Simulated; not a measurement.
Program: an electronic-structure code.

The input (input.yaml):

```yaml
accuracy: low
crystal:
  lattice:
    - [9.453715, 0.0, 0.0]
    - [0.0, 9.453715, 0.0]
    - [0.0, 0.0, 9.453715]
  atoms:
    - { symbol: Cs, position: [0.25, 0.25, 0.25] }
    - { symbol: Cs, position: [0.75, 0.75, 0.75] }
    - { symbol: Rb, position: [0.5, 0.5, 0.5] }
    - { symbol: Cu, position: [0.0, 0.0, 0.0] }
    - { symbol: F, position: [0.209345, 0.5, 0.5] }
    - { symbol: F, position: [0.790655, 0.5, 0.5] }
    - { symbol: F, position: [0.5, 0.209345, 0.5] }
    - { symbol: F, position: [0.5, 0.790655, 0.5] }
    - { symbol: F, position: [0.5, 0.5, 0.209345] }
    - { symbol: F, position: [0.5, 0.5, 0.790655] }
    - { symbol: Cs, position: [0.75, 0.75, 0.25] }
    - { symbol: Cs, position: [0.25, 0.25, 0.75] }
    - { symbol: Rb, position: [0.0, 0.0, 0.5] }
    - { symbol: Cu, position: [0.5, 0.5, 0.0] }
    - { symbol: F, position: [0.709345, 0.0, 0.5] }
    - { symbol: F, position: [0.290655, 0.0, 0.5] }
    - { symbol: F, position: [0.0, 0.709345, 0.5] }
    - { symbol: F, position: [0.0, 0.290655, 0.5] }
    - { symbol: F, position: [0.0, 0.0, 0.209345] }
    - { symbol: F, position: [0.0, 0.0, 0.790655] }
    - { symbol: Cs, position: [0.75, 0.25, 0.75] }
    - { symbol: Cs, position: [0.25, 0.75, 0.25] }
    - { symbol: Rb, position: [0.0, 0.5, 0.0] }
    - { symbol: Cu, position: [0.5, 0.0, 0.5] }
    - { symbol: F, position: [0.709345, 0.5, 0.0] }
    - { symbol: F, position: [0.290655, 0.5, 0.0] }
    - { symbol: F, position: [0.0, 0.209345, 0.0] }
    - { symbol: F, position: [0.0, 0.790655, 0.0] }
    - { symbol: F, position: [0.0, 0.5, 0.709345] }
    - { symbol: F, position: [0.0, 0.5, 0.290655] }
    - { symbol: Cs, position: [0.25, 0.75, 0.75] }
    - { symbol: Cs, position: [0.75, 0.25, 0.25] }
    - { symbol: Rb, position: [0.5, 0.0, 0.0] }
    - { symbol: Cu, position: [0.0, 0.5, 0.5] }
    - { symbol: F, position: [0.209345, 0.0, 0.0] }
    - { symbol: F, position: [0.790655, 0.0, 0.0] }
    - { symbol: F, position: [0.5, 0.709345, 0.0] }
    - { symbol: F, position: [0.5, 0.290655, 0.0] }
    - { symbol: F, position: [0.5, 0.0, 0.709345] }
    - { symbol: F, position: [0.5, 0.0, 0.290655] }
basis:
  ecutwfc: 250.0
kpoints:
  mp_grid: { grid: [1, 1, 1] }
hamiltonian:
  xc: pbe
scf:
  occupations: { method: fermi_dirac, width: 0.05 }
  lower_state_search: "off"
  max_iter: 50
md:
  timestep: 2
  n_steps: 100
  ensemble: nve
  temperature: 1400.0
  initial_velocities: maxwell_boltzmann
  seed: 813646
```

Launched with:

```bash
$ dft run input.yaml --threads 2 --pin off --max-ram 5120MiB --backend cpu --events-out ev --progress --plain --runs-dir out
```

Task: What happens?

Result: The calculation stopped without meeting its thresholds.

```
[...]
Error: did not converge after 50 iterations: dr2 = 3.90e-4 (threshold 4.00e-8), under the density mixer `msr1`, which `scf.mixing.algorithm: auto` chose by the deck's other keys (type `scf.mixing.algorithm: msr1` to keep it); raise `scf.max_iter`, which need not help a stalled SCF, or adjust the mixing (`scf.mixing`) or, under a smearing, its width (`scf.occupations.width`, in either direction: another width is another result); this run sums exchange and correlation on more points than the …
```

Timing: the PBE dynamics run behind this (40 atoms in its input) lasted 11 s of wall time on 2 threads of Intel Xeon Platinum 8488C (Sapphire Rapids), with a peak memory of 0.63 GiB. The host was shared, and the program was a development build.
